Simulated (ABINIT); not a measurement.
Input of an ABINIT 10.8.3 (patched build) run:

Contents of run.abi:

```
# Pseudopotentials
pp_dirpath "./"
pseudos "Pt.GGA_PBE-JTH.xml, N.GGA_PBE-JTH.xml, Li.GGA_PBE-JTH.xml"

# Structure
acell 7.1379539851 7.137953985 6.9973686011
rprim
     1.0000000000     0.0000000000     0.0000000000
    -0.5000000000     0.8660254038     0.0000000000
     0.0000000000     0.0000000000     1.0000000000
ntypat 3
znucl 78 7 3
natom 3
typat 1 2 3
xred
     0.6666666667     0.3333333333     0.0000000000
     0.6666666667     0.3333333333     0.5000000000
     0.0000000000     0.0000000000     0.5000000000

# Plane-wave basis
ecut 26.0
pawecutdg 48.0
pawxcdev 0
pawovlp 30

# k points
kptopt 1
ngkpt 8 8 7
nshiftk 1
shiftk 0.0 0.0 0.0

# Exchange and correlation
ixc 11

# Bands and occupations
nband 13
occopt 3
tsmear 0.00183747

# SCF cycle
nstep 100
tolvrs 1.0e-9

# Output
iomode 3
prtwf 0
prtden 0
prteig 0
prtebands 0
enunit 2
```

Potentials or basis: JTH PAW PBE v2.0.

Run with:

```sh
$ abinit run.abi > log 2>&1
```

**Question.** What does it give for the band gap on the k mesh?

**Answer.** None (metal or under the smearing width).

**Question.** Predict the pressure.

**Answer.** 1.6 GPa.

Stress tensor (GPa, compression positive):
```
0.43 0.00 0.00
0.00 0.43 0.00
0.00 0.00 4.07
```

Caveat: the atomic spheres overlap. Spin-orbit coupling is left out, which matters for the levels of Pt.

Cost: the PBE single point behind this (3 atoms in its input) took 76 s on one thread of Arm Neoverse V1. The host was shared with other jobs, which can slow a run.
